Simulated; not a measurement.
# AlCu3: energy landscapes, part 2 of 2

The task, for AlCu3: disturb the structure and relax it again and break the symmetry and see whether a relaxation comes back.

DFT r2SCAN, scalar-relativistic, plane waves, PAW.

**7. Single point of the disturbed structure**

Input file input.yaml:

```yaml
crystal:
  lattice:
    - [0.0, 2.8906715147, 2.8906715147]
    - [2.8906715147, 0.0, 2.8906715147]
    - [2.8906715147, 2.8906715147, 0.0]
  atoms:
    - { symbol: Al, position: [0.0331187441, 0.0048773935, -0.0527271927] }
    - { symbol: Cu, position: [0.4540520365, 0.5430797808, 0.4917983406] }
    - { symbol: Cu, position: [0.2493497297, 0.1969470441, 0.3291281632] }
    - { symbol: Cu, position: [0.7634794897, 0.7550957817, 0.7318006889] }
basis:
  ecutwfc: 500
kpoints:
  mp_grid: { grid: [10, 10, 10] }
hamiltonian:
  xc: r2scan
scf:
  occupations: { method: gaussian, width: 0.15 }
output:
  forces: true
  stress: true
  eigenvalues: true
```

Launch:

```sh
dft run input.yaml --threads 2 --pin off --max-ram 5120MiB --backend cpu --events-out ev --progress --plain --runs-dir out
```

Standard output (excerpt; [...] marks lines left out):

```text
Warning: RAYON_NUM_THREADS=2 ignored (pool sized by the plan → 2); use --threads N
[...]
Pseudopotentials: kind: paw
Pseudopotential: Al, paw, valence charge 3, recommended cutoff 500 eV (meta_gga), Al.paw
Pseudopotential: Cu, paw, valence charge 19, recommended cutoff 500 eV (meta_gga), Cu.paw
Functional definition: r2SCAN
[...]
Crystal: 4 atoms, lattice volume = 48.309 Å³
Basis set: ecut = 500 eV, 1243 PW (Γ), exchange–correlation on 120×120×120 points (64 copies of the dense FFT grid, shifted against one another)
Bands: 36, of which v1, the nominal top of the filled ones, is band 30 counted from 1 (29 counted from 0)
Symmetry: 1 space group operations
Space group: P1 (ITA 1), of the structure as read, at distance tolerance 3.6e-5 Å
k-points: 504 of 1000 (time reversal used)
[...]
SCF iter   1: F=—  HF=-20433.909216 eV  |F-HF|=—  |Δ(HF+E_count)|=         —  Δρ=3.63e-2  dr2=3.85e-1  dr2_τ=1.26e-2  ethr=1.77e-3  ⟨swp⟩=5.1  Hψ=62773  notcnv=0  defer=7
[...]
SCF iter  10: F=-20433.854958 eV  HF=-20433.854958 eV  |F-HF|=1.02e-8  |Δ(HF+E_count)|=   5.74e-8  Δρ=8.09e-6  dr2=3.38e-8  dr2_τ=6.48e-10  ethr=1.67e-10  ⟨swp⟩=7.1  Hψ=80882  notcnv=0
[...]
SCF converged after 10 iterations
Free energy (F): -20433.854958 eV
[...]
E sigma→0 (E₀):  -20433.848128 eV
Entropy (-TS):   -0.013660 eV (-3.415 meV/atom)
Fermi energy:    15.202830 eV
[...]
--- Forces (eV/Å), atoms counted from 1 ---
  atom   1  Al     2.54813114     2.09850483    -2.26025981
  atom   2  Cu    -1.59570604     1.80370095    -0.29122631
  atom   3  Cu    -1.15973636    -3.29887128     2.85911450
  atom   4  Cu     0.20739124    -0.60329317    -0.30768208
[...]
--- Stress (GPa, compression-positive) ---
       12.097877       1.914232      -3.136743
        1.914232       8.170165      -5.307041
       -3.136743      -5.307041      10.952527
  P = ⅓ Tr σ = 10.4069 GPa (104.069 kbar)
--- Band table (eV; the first three rows and the last of 504) ---
[...]
```

It took 96 s on 2 threads of Arm Neoverse V2, shared host; peak memory 1 GiB.

**8. Relaxation of the disturbed structure**

input.yaml: that of step 7 with these lines changed.

```diff
@@ -22 +22,6 @@
   eigenvalues: true
+relax:
+  adjacent_minimum: "off"
+  f_tol: 0.01
+  max_steps: 80
+  cell: { stress_tol: 0.1 }
```

Launch:

```sh
dft run input.yaml --threads 2 --pin off --max-ram 5120MiB --backend cpu --events-out ev --progress --plain --runs-dir out
```

Standard output:

```text
Warning: RAYON_NUM_THREADS=2 ignored (pool sized by the plan → 2); use --threads N
[... 10 set-up lines as earlier in the session ...]
Crystal: 4 atoms, lattice volume = 48.309 Å³
Basis set: ecut = 500 eV, 1243 PW (Γ), exchange–correlation on 120×120×120 points (64 copies of the dense FFT grid, shifted against one another)
Bands: 36, of which v1, the nominal top of the filled ones, is band 30 counted from 1 (29 counted from 0)
[... 2 set-up lines as earlier in the session ...]
k-points: 504 of 1000 (time reversal used)
[... 10 set-up lines as earlier in the session ...]
SCF iter   1: F=—  HF=-20433.909216 eV  |F-HF|=—  |Δ(HF+E_count)|=         —  Δρ=3.63e-2  dr2=3.85e-1  dr2_τ=1.26e-2  ethr=1.77e-3  ⟨swp⟩=5.1  Hψ=62773  notcnv=0  defer=7
preconditioner: auto → Kerker (q_TF=auto, 2.829 Å⁻¹)  [metal: Δε(μ)=0.001 eV  Ē_g=9.683 eV  σ=0.150 eV  W_gap=0.01  n_scr=14 (ndim 8)  ℏωp=32.1 eV  f_vac=0.000  D(μ)=1.25/eV (n_scr^D=8)]
SCF iter   2: F=—  HF=-20433.888898 eV  |F-HF|=—  |Δ(HF+E_count)|=   2.03e-2  Δρ=1.29e-2  dr2=3.21e-2  dr2_τ=3.35e-3  ethr=6.41e-4  ⟨swp⟩=2.0  Hψ=32862  notcnv=0  defer=656
SCF iter   3: F=—  HF=-20433.860997 eV  |F-HF|=—  |Δ(HF+E_count)|=   2.79e-2  Δρ=7.87e-3  dr2=2.50e-2  dr2_τ=1.12e-4  ethr=5.35e-5  ⟨swp⟩=2.0  Hψ=34679  notcnv=0  defer=656
SCF iter   4: F=—  HF=-20433.854992 eV  |F-HF|=—  |Δ(HF+E_count)|=   6.01e-3  Δρ=2.58e-3  dr2=2.63e-3  dr2_τ=3.08e-5  ethr=4.17e-5  ⟨swp⟩=1.5  Hψ=23692  notcnv=0  defer=655
SCF iter   5: F=—  HF=-20433.854630 eV  |F-HF|=—  |Δ(HF+E_count)|=   3.63e-4  Δρ=1.55e-3  dr2=6.98e-4  dr2_τ=9.23e-6  ethr=4.39e-6  ⟨swp⟩=2.0  Hψ=26173  notcnv=0  defer=655
SCF iter   6: F=—  HF=-20433.854919 eV  |F-HF|=—  |Δ(HF+E_count)|=   2.89e-4  Δρ=7.36e-4  dr2=2.24e-4  dr2_τ=2.33e-6  ethr=1.16e-6  ⟨swp⟩=2.0  Hψ=24001  notcnv=0  defer=655
SCF iter   7: F=—  HF=-20433.854983 eV  |F-HF|=—  |Δ(HF+E_count)|=   6.38e-5  Δρ=6.09e-4  dr2=1.31e-4  dr2_τ=7.06e-7  ethr=3.74e-7  ⟨swp⟩=2.0  Hψ=26541  notcnv=0  defer=655
SCF iter   8: F=—  HF=-20433.854950 eV  |F-HF|=—  |Δ(HF+E_count)|=   3.29e-5  Δρ=1.17e-4  dr2=8.38e-6  dr2_τ=9.45e-8  ethr=2.19e-7  ⟨swp⟩=2.0  Hψ=24631  notcnv=0  defer=655
SCF iter   9: F=—  HF=-20433.854958 eV  |F-HF|=—  |Δ(HF+E_count)|=   7.81e-6  Δρ=4.08e-5  dr2=7.91e-7  dr2_τ=8.88e-9  ethr=1.40e-8  ⟨swp⟩=2.0  Hψ=26378  notcnv=0  defer=655
SCF iter  10: F=-20433.854958 eV  HF=-20433.854958 eV  |F-HF|=1.02e-8  |Δ(HF+E_count)|=   5.74e-8  Δρ=8.10e-6  dr2=3.38e-8  dr2_τ=6.48e-10  ethr=1.67e-10  ⟨swp⟩=7.1  Hψ=80929  notcnv=0
SCF 1 converged in 10 iterations: F = -20433.854958 eV  dr2 = 3.38e-8
relax step   1: F+E_penalty+E_count = -20433.85495780 eV  Δ(F+E_penalty+E_count) = +0.000e0 eV  max|allowed force component| = 3.299e0 eV/Å  Δτ_max = 0.0000 Å  P = +10.407 GPa  Ω = 48.309 Å³  (10 SCF iters, dr2 threshold 1.00e-7 eV, accepted)
Crystal: 4 atoms, lattice volume = 48.008 Å³
Initial density: handed on by an earlier stage of this run
Initial wavefunctions: those handed on with the density
iter 1 solved again at ethr=7.56e-5 eV; its pass at ethr=3.10e-3 eV (dr2=4.54e-2 eV) is discarded
SCF iter   1: F=—  HF=-20433.908938 eV  |F-HF|=—  |Δ(HF+E_count)|=         —  Δρ=1.24e-2  dr2=4.58e-2  dr2_τ=8.55e-1  ethr=7.56e-5  ⟨swp⟩=1.1  Hψ=76411  notcnv=0
preconditioner: auto → Kerker (q_TF=auto, 2.832 Å⁻¹)  [metal: Δε(μ)=0.001 eV  Ē_g=9.401 eV  σ=0.150 eV  W_gap=0.00  n_scr=14 (ndim 8)  ℏωp=32.2 eV  f_vac=0.002  D(μ)=1.16/eV (n_scr^D=8)]
SCF iter   2: F=—  HF=-20434.479530 eV  |F-HF|=—  |Δ(HF+E_count)|=   5.71e-1  Δρ=5.57e-3  dr2=9.96e-3  dr2_τ=7.58e-4  ethr=7.56e-5  ⟨swp⟩=2.0  Hψ=36341  notcnv=0  defer=1
SCF iter   3: F=—  HF=-20434.479708 eV  |F-HF|=—  |Δ(HF+E_count)|=   1.77e-4  Δρ=2.99e-3  dr2=3.86e-3  dr2_τ=3.96e-5  ethr=1.66e-5  ⟨swp⟩=2.1  Hψ=31851  notcnv=0  defer=1
SCF iter   4: F=—  HF=-20434.481031 eV  |F-HF|=—  |Δ(HF+E_count)|=   1.32e-3  Δρ=4.73e-3  dr2=6.70e-3  dr2_τ=4.14e-5  ethr=6.43e-6  ⟨swp⟩=2.0  Hψ=32791  notcnv=0  defer=1  recentre
SCF iter   5: F=—  HF=-20434.479693 eV  |F-HF|=—  |Δ(HF+E_count)|=   1.34e-3  Δρ=6.63e-4  dr2=2.79e-4  dr2_τ=3.80e-6  ethr=6.43e-6  ⟨swp⟩=2.0  Hψ=26410  notcnv=0  defer=1
SCF iter   6: F=—  HF=-20434.479668 eV  |F-HF|=—  |Δ(HF+E_count)|=   2.50e-5  Δρ=6.52e-4  dr2=1.18e-4  dr2_τ=1.45e-6  ethr=4.65e-7  ⟨swp⟩=2.0  Hψ=27252  notcnv=0  defer=1
SCF iter   7: F=—  HF=-20434.479634 eV  |F-HF|=—  |Δ(HF+E_count)|=   3.39e-5  Δρ=1.52e-4  dr2=1.00e-5  dr2_τ=9.26e-8  ethr=1.96e-7  ⟨swp⟩=2.0  Hψ=26525  notcnv=0  defer=1
SCF iter   8: F=—  HF=-20434.479634 eV  |F-HF|=—  |Δ(HF+E_count)|=   3.12e-7  Δρ=8.18e-5  dr2=2.85e-6  dr2_τ=2.55e-8  ethr=1.67e-8  ⟨swp⟩=2.0  Hψ=26880  notcnv=0  defer=1
SCF iter   9: F=—  HF=-20434.479635 eV  |F-HF|=—  |Δ(HF+E_count)|=   2.30e-7  Δρ=9.19e-5  dr2=2.85e-6  dr2_τ=1.67e-8  ethr=4.76e-9  ⟨swp⟩=2.0  Hψ=32281  notcnv=0  defer=1
SCF iter  10: F=-20434.479634 eV  HF=-20434.479634 eV  |F-HF|=2.18e-7  |Δ(HF+E_count)|=   5.00e-7  Δρ=2.42e-5  dr2=2.80e-7  dr2_τ=2.17e-9  ethr=6.67e-10  ⟨swp⟩=3.1  Hψ=68159  notcnv=0
SCF 2 converged in 10 iterations: F = -20434.479634 eV  dr2 = 2.80e-7
relax step   2: F+E_penalty+E_count = -20434.47963393 eV  Δ(F+E_penalty+E_count) = -6.247e-1 eV  max|allowed force component| = 1.817e0 eV/Å  Δτ_max = 0.0947 Å  P = +5.256 GPa  Ω = 48.008 Å³  energy of the carried Pulay correction = +1.356e-4 eV  (10 SCF iters, dr2 threshold 4.00e-7 eV, accepted)
Crystal: 4 atoms, lattice volume = 48.313 Å³
iter 1 solved again at ethr=2.38e-4 eV; its pass at ethr=3.10e-3 eV (dr2=1.43e-1 eV) is discarded
SCF iter   1: F=—  HF=-20433.401092 eV  |F-HF|=—  |Δ(HF+E_count)|=         —  Δρ=2.36e-2  dr2=1.43e-1  dr2_τ=3.78e0  ethr=2.38e-4  ⟨swp⟩=1.1  Hψ=82796  notcnv=0
preconditioner: auto → Kerker (q_TF=auto, 2.829 Å⁻¹)  [metal: Δε(μ)=0.015 eV  Ē_g=9.326 eV  σ=0.150 eV  W_gap=0.05  n_scr=14 (ndim 8)  ℏωp=32.1 eV  f_vac=0.003  D(μ)=1.14/eV (n_scr^D=8)]
SCF iter   2: F=—  HF=-20434.859573 eV  |F-HF|=—  |Δ(HF+E_count)|=    1.46e0  Δρ=1.27e-2  dr2=4.67e-2  dr2_τ=2.15e-3  ethr=2.38e-4  ⟨swp⟩=2.1  Hψ=36442  notcnv=0  defer=3
SCF iter   3: F=—  HF=-20434.858395 eV  |F-HF|=—  |Δ(HF+E_count)|=   1.18e-3  Δρ=8.91e-3  dr2=2.40e-2  dr2_τ=2.12e-4  ethr=7.78e-5  ⟨swp⟩=2.0  Hψ=29509  notcnv=0  defer=46
SCF iter   4: F=—  HF=-20434.857824 eV  |F-HF|=—  |Δ(HF+E_count)|=   5.71e-4  Δρ=5.29e-3  dr2=1.01e-2  dr2_τ=1.50e-4  ethr=4.00e-5  ⟨swp⟩=2.0  Hψ=29275  notcnv=0  defer=60
SCF iter   5: F=—  HF=-20434.856735 eV  |F-HF|=—  |Δ(HF+E_count)|=   1.09e-3  Δρ=1.63e-3  dr2=1.19e-3  dr2_τ=1.06e-5  ethr=1.68e-5  ⟨swp⟩=2.3  Hψ=29088  notcnv=0  defer=60
SCF iter   6: F=—  HF=-20434.856633 eV  |F-HF|=—  |Δ(HF+E_count)|=   1.02e-4  Δρ=1.30e-3  dr2=8.04e-4  dr2_τ=8.72e-6  ethr=1.98e-6  ⟨swp⟩=2.0  Hψ=30285  notcnv=0  defer=60
SCF iter   7: F=—  HF=-20434.856480 eV  |F-HF|=—  |Δ(HF+E_count)|=   1.53e-4  Δρ=3.85e-4  dr2=1.21e-4  dr2_τ=4.34e-7  ethr=1.34e-6  ⟨swp⟩=2.6  Hψ=26032  notcnv=0  defer=60
SCF iter   8: F=—  HF=-20434.856489 eV  |F-HF|=—  |Δ(HF+E_count)|=   8.89e-6  Δρ=5.93e-4  dr2=1.23e-4  dr2_τ=5.56e-7  ethr=2.01e-7  ⟨swp⟩=2.0  Hψ=26632  notcnv=0  defer=60
SCF iter   9: F=—  HF=-20434.856464 eV  |F-HF|=—  |Δ(HF+E_count)|=   2.46e-5  Δρ=1.01e-4  dr2=7.15e-6  dr2_τ=9.40e-8  ethr=2.01e-7  ⟨swp⟩=2.0  Hψ=24417  notcnv=0  defer=60
SCF iter  10: F=—  HF=-20434.856463 eV  |F-HF|=—  |Δ(HF+E_count)|=   1.38e-6  Δρ=6.88e-5  dr2=1.71e-6  dr2_τ=8.65e-9  ethr=1.19e-8  ⟨swp⟩=2.0  Hψ=26656  notcnv=0  defer=61
SCF iter  11: F=-20434.856463 eV  HF=-20434.856463 eV  |F-HF|=2.11e-7  |Δ(HF+E_count)|=   1.55e-7  Δρ=2.77e-5  dr2=2.82e-7  dr2_τ=3.50e-9  ethr=6.67e-10  ⟨swp⟩=5.3  Hψ=75675  notcnv=0
SCF 3 converged in 11 iterations: F = -20434.856463 eV  dr2 = 2.82e-7
relax step   3: F+E_penalty+E_count = -20434.85646273 eV  Δ(F+E_penalty+E_count) = -3.768e-1 eV  max|allowed force component| = 3.049e-2 eV/Å  Δτ_max = 0.1897 Å  P = +0.067 GPa  Ω = 48.313 Å³  energy of the carried Pulay correction = -1.710e-6 eV  (11 SCF iters, dr2 threshold 4.00e-7 eV, accepted)
Crystal: 4 atoms, lattice volume = 48.331 Å³
iter 1 solved again at ethr=2.30e-7 eV; its pass at ethr=3.10e-3 eV (dr2=1.38e-4 eV) is discarded
SCF iter   1: F=—  HF=-20434.854608 eV  |F-HF|=—  |Δ(HF+E_count)|=         —  Δρ=7.13e-4  dr2=1.31e-4  dr2_τ=2.79e-3  ethr=2.30e-7  ⟨swp⟩=2.2  Hψ=78617  notcnv=0
preconditioner: auto → Kerker (q_TF=auto, 2.828 Å⁻¹)  [metal: Δε(μ)=0.033 eV  Ē_g=9.340 eV  σ=0.150 eV  W_gap=0.12  n_scr=14 (ndim 8)  ℏωp=32.0 eV  f_vac=0.003  D(μ)=1.13/eV (n_scr^D=8)]
SCF iter   2: F=—  HF=-20434.856950 eV  |F-HF|=—  |Δ(HF+E_count)|=   2.34e-3  Δρ=3.34e-4  dr2=3.48e-5  dr2_τ=2.61e-6  ethr=2.18e-7  ⟨swp⟩=2.0  Hψ=33389  notcnv=0
SCF iter   3: F=—  HF=-20434.856948 eV  |F-HF|=—  |Δ(HF+E_count)|=   2.11e-6  Δρ=2.17e-4  dr2=1.63e-5  dr2_τ=1.46e-7  ethr=5.79e-8  ⟨swp⟩=2.0  Hψ=25408  notcnv=0
SCF iter   4: F=—  HF=-20434.856950 eV  |F-HF|=—  |Δ(HF+E_count)|=   1.33e-6  Δρ=1.70e-4  dr2=8.33e-6  dr2_τ=1.16e-7  ethr=2.71e-8  ⟨swp⟩=2.0  Hψ=26957  notcnv=0
SCF iter   5: F=—  HF=-20434.856949 eV  |F-HF|=—  |Δ(HF+E_count)|=   1.06e-6  Δρ=3.66e-5  dr2=5.70e-7  dr2_τ=7.99e-9  ethr=1.39e-8  ⟨swp⟩=2.0  Hψ=26368  notcnv=0
SCF iter   6: F=—  HF=-20434.856949 eV  |F-HF|=—  |Δ(HF+E_count)|=   1.81e-7  Δρ=6.05e-5  dr2=1.16e-6  dr2_τ=6.90e-9  ethr=6.67e-10  ⟨swp⟩=5.0  Hψ=75123  notcnv=0
SCF iter   7: F=-20434.856948 eV  HF=-20434.856948 eV  |F-HF|=1.68e-8  |Δ(HF+E_count)|=   2.48e-7  Δρ=7.19e-6  dr2=3.12e-8  dr2_τ=1.44e-10  ethr=6.67e-10  ⟨swp⟩=2.4  Hψ=62131  notcnv=0
SCF 4 converged in 7 iterations: F = -20434.856948 eV  dr2 = 3.12e-8
relax step   4: F+E_penalty+E_count = -20434.85694846 eV  Δ(F+E_penalty+E_count) = -4.857e-4 eV  max|allowed force component| = 5.117e-4 eV/Å  Δτ_max = 0.0042 Å  P = +0.003 GPa  Ω = 48.331 Å³  energy of the carried Pulay correction = -9.956e-6 eV  (7 SCF iters, dr2 threshold 4.00e-7 eV, accepted)
Initial wavefunctions: pseudopotential atomic-orbital guess (no wavefunctions were taken with the density)
iter 1 solved again at ethr=3.90e-9 eV; its pass at ethr=3.10e-3 eV (dr2=2.34e-6 eV) is discarded
SCF iter   1: F=—  HF=-20434.856962 eV  |F-HF|=—  |Δ(HF+E_count)|=         —  Δρ=1.28e-5  dr2=3.95e-8  dr2_τ=3.25e-8  ethr=3.90e-9  ⟨swp⟩=3.6  Hψ=114896  notcnv=0
preconditioner: auto → Kerker (q_TF=auto, 2.828 Å⁻¹)  [metal: Δε(μ)=0.035 eV  Ē_g=9.339 eV  σ=0.150 eV  W_gap=0.13  n_scr=14 (ndim 8)  ℏωp=32.0 eV  f_vac=0.003  D(μ)=1.13/eV (n_scr^D=8)]
SCF iter   2: F=—  HF=-20434.856962 eV  |F-HF|=—  |Δ(HF+E_count)|=   1.61e-8  Δρ=8.06e-6  dr2=2.06e-8  dr2_τ=2.18e-9  ethr=6.58e-11  ⟨swp⟩=2.0  Hψ=26278  notcnv=0
SCF iter   3: F=—  HF=-20434.856962 eV  |F-HF|=—  |Δ(HF+E_count)|=   6.76e-9  Δρ=7.71e-6  dr2=2.03e-8  dr2_τ=4.63e-10  ethr=3.43e-11  ⟨swp⟩=2.0  Hψ=26619  notcnv=0
SCF iter   4: F=—  HF=-20434.856962 eV  |F-HF|=—  |Δ(HF+E_count)|=   3.01e-9  Δρ=1.35e-6  dr2=6.74e-10  dr2_τ=6.51e-11  ethr=3.38e-11  ⟨swp⟩=2.0  Hψ=25884  notcnv=0
SCF iter   5: F=—  HF=-20434.856962 eV  |F-HF|=—  |Δ(HF+E_count)|=  4.51e-10  Δρ=1.64e-6  dr2=8.98e-10  dr2_τ=6.50e-12  ethr=1.12e-12  ⟨swp⟩=2.0  Hψ=27979  notcnv=0
SCF iter   6: F=—  HF=-20434.856962 eV  |F-HF|=—  |Δ(HF+E_count)|=  1.06e-10  Δρ=1.11e-6  dr2=3.97e-10  dr2_τ=3.57e-12  ethr=1.12e-12  ⟨swp⟩=2.1  Hψ=27412  notcnv=0
SCF iter   7: F=-20434.856962 eV  HF=-20434.856962 eV  |F-HF|=7.28e-11  |Δ(HF+E_count)|=  6.18e-11  Δρ=4.61e-7  dr2=7.15e-11  dr2_τ=9.51e-13  ethr=1.00e-12  ⟨swp⟩=3.0  Hψ=61628  notcnv=0
SCF 5 converged in 7 iterations: F = -20434.856962 eV  dr2 = 7.15e-11
relax step   5: F+E_penalty+E_count = -20434.85696226 eV  Δ(F+E_penalty+E_count) = -1.380e-5 eV  max|allowed force component| = 5.499e-4 eV/Å  Δτ_max = 0.0000 Å  P = -0.007 GPa  Ω = 48.331 Å³  stress off target by 4.95e-2 GPa  SCF on the basis re-selected at this cell (its energy is not comparable with the rows above)  (7 SCF iters)
basis re-selected at this cell: Δ(F+E_penalty+E_count) = -1.380e-5 eV, ΔP = -0.010 GPa vs the last step (what re-selecting the basis moved, of the pressure what is left beyond the Pulay correction that the steps carried, after the strain that the cell walked since its last selection, with what the two solves' SCF thresholds leave and, on support functions, any second-order correction that the steps lacked; it is no measure of the basis error at this ecutwfc). This SCF's stress stands 4.95e-2 GPa from its target on what of the cell is left free (relax.cell.stress_tol is 1.00e-1 GPa) and its largest allowed force component is 5.50e-4 eV/Å (relax.f_tol is 1.00e-2 eV/Å): within both
SCF converged after 7 iterations
Free energy (F): -20434.856962 eV
Harris-Foulkes:  -20434.856962 eV  (|F-HF|=7.28e-11)
Internal energy: -20434.844283 eV  (E = F + TS)
E sigma→0 (E₀):  -20434.850623 eV
Entropy (-TS):   -0.012679 eV (-3.170 meV/atom)
Fermi energy:    15.260657 eV
--- Per-component energies (eV) ---
  E_band       = -1236.813480
  E_kinetic    = 924.214205
  E_local      = -13933.562211  (includes V_loc(G=0)·N_el)
  E_nonlocal   = 1192.405539
  E_hartree    = 6216.042896
  E_xc         = -289.985736
  E_vxc        = -408.666136  (∫ρ·V_xc dr)
  E_paw        = -5504.952034  (= ΣΔE_a)
  E_vpaw       = -1472.103814  (= ΣTr[D̂ρ^β])
  E_aug_tail   = 0.000432  (compensation charges beyond the density's cutoff)
  E_vtau       = 28.812574  (kinetic-family band-sum trace: ∫τ·v_τ [+ j·A + Jᵃ·Aᵃ] dr)
  E_ewald      = -9038.043943
  E_core_change = -0.963432  (= ΣΔE_core)
  E_smearing   = -0.012679  (= −TS)
  E_closure    = 0.000000  (closes the sum)
  Σ components = -20434.856962   (vs F -20434.856962, Δ=0.00e0)
--- Forces (eV/Å), atoms counted from 1 ---
  atom   1  Al    -0.00022053     0.00009356     0.00051312
  atom   2  Cu     0.00025931    -0.00008579     0.00025387
  atom   3  Cu    -0.00010646    -0.00013646    -0.00021722
  atom   4  Cu     0.00006791     0.00012875    -0.00054998
  max |Σ_I F_I| component: 2.21e-7 eV/Å
--- Stress (GPa, compression-positive) ---
        0.028652       0.016314      -0.025597
        0.016314      -0.032217      -0.023514
       -0.025597      -0.023514      -0.017292
  P = ⅓ Tr σ = -0.0070 GPa (-0.070 kbar)
--- Band table (eV; the first three rows and the last of 504) ---
  k-point 0: bands = ["-101.8841", "-101.8817", "-101.5548", "-57.7063", "-57.7053", "-57.7048", "-57.6984", "-57.6963", "-57.6955", "-57.3738", "-57.3734", "-57.3719", "4.0713", "10.3114", "10.3205", "10.4032", "10.4111", "10.4138", "11.3072", "11.3091", "11.3136", "12.3319", "12.3327", "12.3332", "12.4949", "12.5117", "12.6180", "12.6313", "19.0494", "19.0567", "19.0754", "19.4961", "19.5013", "19.5104", "21.0239", "22.2640"]
  k-point 1: bands = ["-101.8841", "-101.8818", "-101.5548", "-57.7064", "-57.7053", "-57.7047", "-57.6985", "-57.6964", "-57.6956", "-57.3738", "-57.3733", "-57.3718", "4.2167", "10.2742", "10.2821", "10.3521", "10.5062", "10.5131", "11.2953", "11.2985", "11.3108", "12.2264", "12.2475", "12.2495", "12.5439", "12.5582", "12.6090", "12.6212", "17.3082", "18.5340", "18.5425", "19.9106", "20.1004", "20.1151", "21.5876", "21.9052"]
  k-point 2: bands = ["-101.8839", "-101.8819", "-101.5549", "-57.7063", "-57.7050", "-57.7043", "-57.6988", "-57.6969", "-57.6958", "-57.3739", "-57.3732", "-57.3717", "4.6483", "10.1645", "10.2728", "10.2800", "10.6801", "10.6853", "11.2249", "11.2641", "11.2661", "12.0002", "12.0860", "12.0861", "12.5677", "12.5698", "12.6285", "12.6345", "15.4329", "18.0548", "18.0587", "19.6672", "20.0648", "20.1743", "21.6212", "22.0606"]
  k-point 503: bands = ["-101.8829", "-101.8828", "-101.5550", "-57.7041", "-57.7026", "-57.7013", "-57.7012", "-57.6997", "-57.6990", "-57.3742", "-57.3728", "-57.3714", "7.2069", "7.6925", "10.4267", "10.4379", "10.9718", "11.0033", "11.0183", "11.2497", "11.2589", "11.6509", "11.6577", "11.7441", "12.5118", "12.5157", "12.6747", "12.6919", "12.9749", "17.9185", "17.9858", "18.1754", "18.2359", "19.2085", "21.1404", "25.9810"]
--- Relaxed structure (4 steps of the walk, 4 accepted, 1 SCFs on fresh bases) ---
  F+E_penalty+E_count = -20434.85696226 eV   max|allowed force component| = 5.499e-4 eV/Å   (the final SCF, on the basis selected at the relaxed cell)
  cell:  # Å, volume = 48.3310 Å³
    - [0.00012023503540286248, 2.904476236341789, 2.8878288578008733]
    - [2.8820128130605434, 9.161002617609517e-5, 2.8878574828101002]
    - [2.881476078005049, 2.9039681262955215, 0.0006283450816705952]
  atoms:
    - { symbol: Al, position: [-1.476989834954469e-5, -2.2258570570807668e-7, 1.0587428927983449e-5] }
    - { symbol: Cu, position: [0.5000054506754161, 0.4999887109511035, 0.4999988661694158] }
    - { symbol: Cu, position: [0.2500010256179892, 0.25000013828025525, 0.2500058233967484] }
    - { symbol: Cu, position: [0.7500082936049448, 0.7500113734543463, 0.7499847230049079] }
```

It took 8.7 min on 2 threads of Arm Neoverse V2, shared host; peak memory 1.1 GiB.

Relaxation path:

| step | E - E(step 1) (eV/cell) | largest force component (eV/Å) | pressure (GPa) | volume (Å³) |
| --- | --- | --- | --- | --- |
| 1 | 0.0000 | 3.2989 | 10.41 | 48.31 |
| 2 | -0.6247 | 1.8171 | 5.26 | 48.01 |
| 3 | -1.0015 | 0.0305 | 0.07 | 48.31 |
| 4 | -1.0020 | 0.0005 | 0.00 | 48.33 |
| 5 | -1.0020 | 0.0006 | -0.01 | 48.33 |

Step 1 is the start. Step 5 repeats the geometry before it on a plane-wave basis chosen anew for that cell, so its energy need not be comparable with the rows above.

|  | before | after | change |
| --- | --- | --- | --- |
| a (Å) | 4.088 | 4.096 | +0.2 % |
| b (Å) | 4.088 | 4.080 | -0.2 % |
| c (Å) | 4.088 | 4.091 | +0.1 % |
| α (°) | 60.00 | 60.15 | +0.3 % |
| β (°) | 60.00 | 59.77 | -0.4 % |
| γ (°) | 60.00 | 60.06 | +0.1 % |
| volume (Å³/atom) | 12.08 | 12.08 | 0.0 % |
| shortest distance (Å) | 2.064 | 2.503 | +21.3 % |
| space group (0.01 Å) | P1 | Fmmm | changed |

**9. Summary of results**

The summary covers parts 1 to 2. Changes of volume or cell count from the first structure of part 1.

| quantity | value |
| --- | --- |
| cost of the disturbance (symmetry broken, then relaxed, step 6) | 250.5 meV/atom |
| end of the relaxation, from the reference (symmetry broken, then relaxed, step 6) | +0.0 meV/atom |
| final space group (symmetry broken, then relaxed, step 6) | Fm-3m (tolerance 0.05 Å; reference Fm-3m) |
| volume change (symmetry broken, then relaxed, step 6) | +0.05 % |

Symmetry broken, then relaxed, step 6: the relaxation returns to the undisturbed structure, within 1.5 meV/atom: a sign of a true local minimum against this disturbance.
